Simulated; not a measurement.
# TiO: a line through an energy map, part 2 of 2

How does the energy of TiO (P-6m2, No. 187; 2 atoms in the cell) vary with lattice constant a (and b), at lattice constant c = 2.458 Å?

DFT PBEsol, scalar-relativistic, plane waves, PAW. Earlier steps stand in the parts before.

**7. Grid point (2.882 Å, 2.458 Å)**

Contents of input.yaml:

```yaml
crystal:
  lattice:
    - [2.8816, 0.0, 0.0]
    - [-1.4408, 2.4955388035, 0.0]
    - [0.0, 0.0, 2.4585]
  atoms:
    - { symbol: Ti, position: [0.6666666667, 0.3333333333, 0.0] }
    - { symbol: O, position: [0.0, 0.0, 0.5] }
basis:
  ecutwfc: 520.0
kpoints:
  mp_grid: { grid: [18, 18, 16] }
hamiltonian:
  xc: pbesol
  pseudopotentials: { kind: paw, paw: { folder: soft_1 } }
scf:
  occupations: { method: gaussian, width: 0.15 }
output:
  forces: true
  stress: true
  eigenvalues: true
```

On the command line:

```console
dft run input.yaml --threads 1 --pin off --max-ram 2048MiB --backend cpu --events-out ev --progress --plain --runs-dir out
```

The program printed:

```text
Warning: <dir> the record states the generating functional pbe (its physics header spells it `PBE`), which answers neither for hamiltonian.xc's functional nor for the pbesol family's — results may be inconsistent (PPs are generated against a specific XC)
Warning: <dir> the record states the generating functional pbe (its physics header spells it `PBE`), which answers neither for hamiltonian.xc's functional nor for the pbesol family's — results may be inconsistent (PPs are generated against a specific XC)
Warning: RAYON_NUM_THREADS=1 ignored (pool sized by the plan → 1); use --threads N
Engine: dft, aarch64-unknown-linux-gnu
Pseudopotentials: kind: paw
Pseudopotential: Ti, paw, valence charge 12, recommended cutoff 420 eV (normal), <dir>
Pseudopotential: O, paw, valence charge 6, recommended cutoff 420 eV (normal), <dir>
Functional definition: PBEsol
  exchange = pbesol_x
  correlation = pbesol_c
Crystal: 2 atoms, lattice volume = 17.679 Å³
Basis set: ecut = 520 eV, 477 PW (Γ), exchange–correlation on 48×48×40 points (8 copies of the dense FFT grid, shifted against one another)
Bands: 13, of which v1, the nominal top of the filled ones, is band 9 counted from 1 (8 counted from 0)
Symmetry: 12 space group operations
Space group: P-6m2 (ITA 187), of the structure as read, at distance tolerance 2.6e-5 Å
k-points: 333 of 5184 (time reversal used)
Non-local potential: Ti, projectors of the file, l = 0: 3, l = 1: 2, l = 2: 3, l = 3: 1
Non-local potential: O, projectors of the file, l = 0: 2, l = 1: 2, l = 2: 1
PAW form: soft (Blöchl's): semilocal exchange-correlation on the pseudo side does not see the compensation charge
PAW frozen core: Ti, regenerated for the run's functional, and the local potential with it (the file was generated under x = pbe(κ = 0.804, μ = 0.2195149727645171), c = pbe(β = 0.06672455060314922))
PAW frozen core: O, regenerated for the run's functional, and the local potential with it (the file was generated under x = pbe(κ = 0.804, μ = 0.2195149727645171), c = pbe(β = 0.06672455060314922))
PAW one-centre angular grid: Ti, 590 points (default); XC on 64 Gauss nodes
PAW one-centre angular grid: O, 110 points (default); XC on 64 Gauss nodes
Initial density: superposition of atomic densities (chi_scale 0.1, normalization cell, long waves kept (reshape's long-wave potential 0.00 eV rms))
Initial wavefunctions: pseudopotential atomic-orbital guess
Functional: x = pbesol(κ = 0.804, μ = 0.12345679012345678), c = pbesol(β = 0.046)
SCF iter   1: F=—  HF=-3037.330397 eV  |F-HF|=—  |Δ(HF+E_count)|=         —  Δρ=1.27e-1  dr2=2.55e0  ethr=3.10e-3  ⟨swp⟩=4.8  Hψ=21635  notcnv=0
preconditioner: auto → none  [metal: Δε(μ)=0.007 eV  Ē_g=10.420 eV  σ=0.150 eV  W_gap=0.03  n_scr=8 (ndim 8)  ℏωp=27.9 eV  f_vac=0.000  D(μ)=0.68/eV (n_scr^D=8)  sad-step TF]
SCF iter   2: F=—  HF=-3037.089014 eV  |F-HF|=—  |Δ(HF+E_count)|=   2.41e-1  Δρ=7.78e-2  dr2=1.08e0  ethr=3.10e-3  ⟨swp⟩=2.0  Hψ=8279  notcnv=0
SCF iter   3: F=—  HF=-3036.877604 eV  |F-HF|=—  |Δ(HF+E_count)|=   2.11e-1  Δρ=1.08e-2  dr2=2.34e-2  ethr=3.10e-3  ⟨swp⟩=2.2  Hψ=7280  notcnv=0
SCF iter   4: F=—  HF=-3036.872556 eV  |F-HF|=—  |Δ(HF+E_count)|=   5.05e-3  Δρ=3.76e-3  dr2=1.56e-3  ethr=1.30e-4  ⟨swp⟩=2.2  Hψ=8256  notcnv=0
SCF iter   5: F=—  HF=-3036.871982 eV  |F-HF|=—  |Δ(HF+E_count)|=   5.74e-4  Δρ=6.50e-4  dr2=4.13e-5  ethr=8.68e-6  ⟨swp⟩=2.0  Hψ=7143  notcnv=0
SCF iter   6: F=—  HF=-3036.871990 eV  |F-HF|=—  |Δ(HF+E_count)|=   8.03e-6  Δρ=7.44e-5  dr2=4.09e-7  ethr=2.29e-7  ⟨swp⟩=3.0  Hψ=7189  notcnv=0
SCF iter   7: F=-3036.871990 eV  HF=-3036.871990 eV  |F-HF|=2.72e-9  |Δ(HF+E_count)|=   3.53e-8  Δρ=1.33e-5  dr2=9.79e-9  ethr=5.56e-10  ⟨swp⟩=5.7  Hψ=19359  notcnv=0
SCF 1 converged in 7 iterations: F = -3036.871990 eV  dr2 = 9.79e-9
SCF converged after 7 iterations
Free energy (F): -3036.871990 eV
Harris-Foulkes:  -3036.871990 eV  (|F-HF|=2.72e-9)
Internal energy: -3036.866624 eV  (E = F + TS)
E sigma→0 (E₀):  -3036.869307 eV
Entropy (-TS):   -0.005366 eV (-2.683 meV/atom)
Fermi energy:    18.703441 eV
--- Per-component energies (eV) ---
  E_band       = -71.251205
  E_kinetic    = 458.042472
  E_local      = -919.040239  (includes V_loc(G=0)·N_el)
  E_nonlocal   = 117.213171
  E_hartree    = 365.464446
  E_xc         = -188.773573
  E_vxc        = -239.618984  (∫ρ·V_xc dr)
  E_paw        = -1175.803740  (= ΣΔE_a)
  E_vpaw       = -218.775269  (= ΣTr[D̂ρ^β])
  E_aug_tail   = 0.000181  (compensation charges beyond the density's cutoff)
  E_ewald      = -1694.144015
  E_core_change = 0.174672  (= ΣΔE_core)
  E_smearing   = -0.005366  (= −TS)
  E_closure    = 0.000000  (closes the sum)
  Σ components = -3036.871990   (vs F -3036.871990, Δ=0.00e0)
--- Forces (eV/Å), atoms counted from 1 ---
  atom   1  Ti    -0.00000000    -0.00000000     0.00000000
  atom   2  O      0.00000000    -0.00000000     0.00000000
  max |Σ_I F_I| component: 3.70e-16 eV/Å
--- Stress (GPa, compression-positive) ---
       -0.904085       0.000000       0.000000
       -0.000000      -0.904085       0.000000
        0.000000       0.000000      81.958003
  P = ⅓ Tr σ = 26.7166 GPa (267.166 kbar)
--- Band table (eV; the first three rows and the last of 333) ---
  k-point 0: bands = ["-38.6980", "-14.7126", "-14.7126", "-14.4180", "-3.9296", "11.5023", "11.5023", "14.0533", "15.4883", "19.9871", "21.2578", "21.2578", "21.4723"]
  k-point 1: bands = ["-38.6871", "-14.7050", "-14.7050", "-14.4983", "-3.8553", "11.5315", "11.5315", "13.6243", "15.8770", "20.1377", "20.7663", "20.7663", "21.8128"]
  k-point 2: bands = ["-38.6560", "-14.7221", "-14.6832", "-14.6832", "-3.6444", "11.6139", "11.6139", "12.7742", "16.6537", "20.1292", "20.1292", "20.5507", "22.0175"]
  k-point 332: bands = ["-38.2875", "-15.9150", "-15.0007", "-14.9065", "-2.5397", "8.9626", "9.8474", "12.3175", "18.7898", "20.3224", "22.3379", "22.7661", "23.0046"]
```

Wall time 18 s (1 thread of Arm Neoverse N1, shared host); peak memory 0.4 GiB.

Energy on the map's scale: 281 meV/atom.

**8. The run at (2.928 Å, 2.458 Å)**

input.yaml, as its differences from that of step 7:

```diff
@@ -2,4 +2,4 @@
   lattice:
-    - [2.8816, 0.0, 0.0]
-    - [-1.4408, 2.4955388035, 0.0]
+    - [2.928, 0.0, 0.0]
+    - [-1.464, 2.5357223823, 0.0]
     - [0.0, 0.0, 2.4585]
```

On the command line:

```console
dft run input.yaml --threads 1 --pin off --max-ram 2048MiB --backend cpu --events-out ev --progress --plain --runs-dir out
```

The program printed:

```text
[... 34 lines left out ...]
SCF 1 converged in 7 iterations: F = -3036.850462 eV  dr2 = 1.54e-8
SCF converged after 7 iterations
Free energy (F): -3036.850462 eV
Harris-Foulkes:  -3036.850462 eV  (|F-HF|=2.60e-9)
Internal energy: -3036.843534 eV  (E = F + TS)
E sigma→0 (E₀):  -3036.846998 eV
Entropy (-TS):   -0.006928 eV (-3.464 meV/atom)
Fermi energy:    18.056530 eV
--- Per-component energies (eV) ---
  E_band       = -81.687744
  E_kinetic    = 456.376964
  E_local      = -946.206392  (includes V_loc(G=0)·N_el)
  E_nonlocal   = 116.949672
  E_hartree    = 374.206718
  E_xc         = -188.284919
  E_vxc        = -238.962220  (∫ρ·V_xc dr)
  E_paw        = -1175.454873  (= ΣΔE_a)
  E_vpaw       = -218.257502  (= ΣTr[D̂ρ^β])
  E_aug_tail   = 0.000183  (compensation charges beyond the density's cutoff)
  E_ewald      = -1674.605559
  E_core_change = 0.174672  (= ΣΔE_core)
  E_smearing   = -0.006928  (= −TS)
  E_closure    = -0.000000  (closes the sum)
  Σ components = -3036.850462   (vs F -3036.850462, Δ=0.00e0)
--- Forces (eV/Å), atoms counted from 1 ---
  atom   1  Ti    -0.00000000     0.00000000     0.00000000
  atom   2  O     -0.00000000     0.00000000     0.00000000
  max |Σ_I F_I| component: 2.04e-16 eV/Å
--- Stress (GPa, compression-positive) ---
      -10.785765      -0.000000      -0.000000
       -0.000000     -10.785765      -0.000000
       -0.000000      -0.000000      73.338655
  P = ⅓ Tr σ = 17.2557 GPa (172.557 kbar)
--- Band table (eV; the first three rows and the last of 333) ---
  k-point 0: bands = ["-39.3734", "-15.4343", "-15.4343", "-15.0812", "-4.3641", "10.9469", "10.9469", "13.6124", "14.9453", "19.0652", "20.5398", "20.5398", "20.7687"]
  k-point 1: bands = ["-39.3628", "-15.4267", "-15.4267", "-15.1582", "-4.2939", "10.9768", "10.9768", "13.1816", "15.3279", "19.2209", "20.0665", "20.0665", "21.0900"]
  k-point 2: bands = ["-39.3323", "-15.4051", "-15.4051", "-15.3734", "-4.0940", "11.0612", "11.0612", "12.3326", "16.0874", "19.4407", "19.4407", "19.6426", "21.2819"]
  k-point 332: bands = ["-38.9896", "-16.5767", "-15.6525", "-15.5730", "-2.9700", "8.6028", "9.3421", "11.7831", "18.1727", "19.4493", "21.5736", "21.9214", "22.1080"]
```

Wall time 18 s (1 thread of Arm Neoverse N1, shared host); peak memory 0.4 GiB.

That is 291 meV/atom from the zero.

**9. What came out**

This closing draws on all 2 parts.

| lattice constant a (and b) (Å) | step | energy (meV/atom) | slope (meV/atom per Å) | pressure (GPa) |
| --- | --- | --- | --- | --- |
| 2.649 | 3 | 577 | −2891 | 103 |
| 2.696 | 4 | 460 | −2152 | 83 |
| 2.742 | – | 375 | −1495 | 66 |
| 2.789 | 5 | 320 | −916 | 51 |
| 2.835 | 6 | 289 | −411 | 38 |
| 2.882 | 7 | 281 | 35 | 27 |
| 2.928 | 8 | 291 | 420 | 17 |

Energies count from the relaxed crystal. Rows without a step come from runs not printed here or follow by symmetry. Slopes come from the forces (and the stress, where the cell changes), not from differences of energies.

In words: Along the line the energy is lowest at 2.882 Å, 281 meV/atom from the zero. A fit to energies and slopes at the lowest point and its two neighbours puts the minimum at 2.8778 Å, with a curvature of about 9000 meV/atom per Å². The highest point computed, at 2.649 Å, lies 296 meV/atom above the lowest. This is one cut through a surface in two coordinates; the map's lowest point lies off it. Spin polarisation is off in the runs that give these values; a magnetic solution could lie lower.
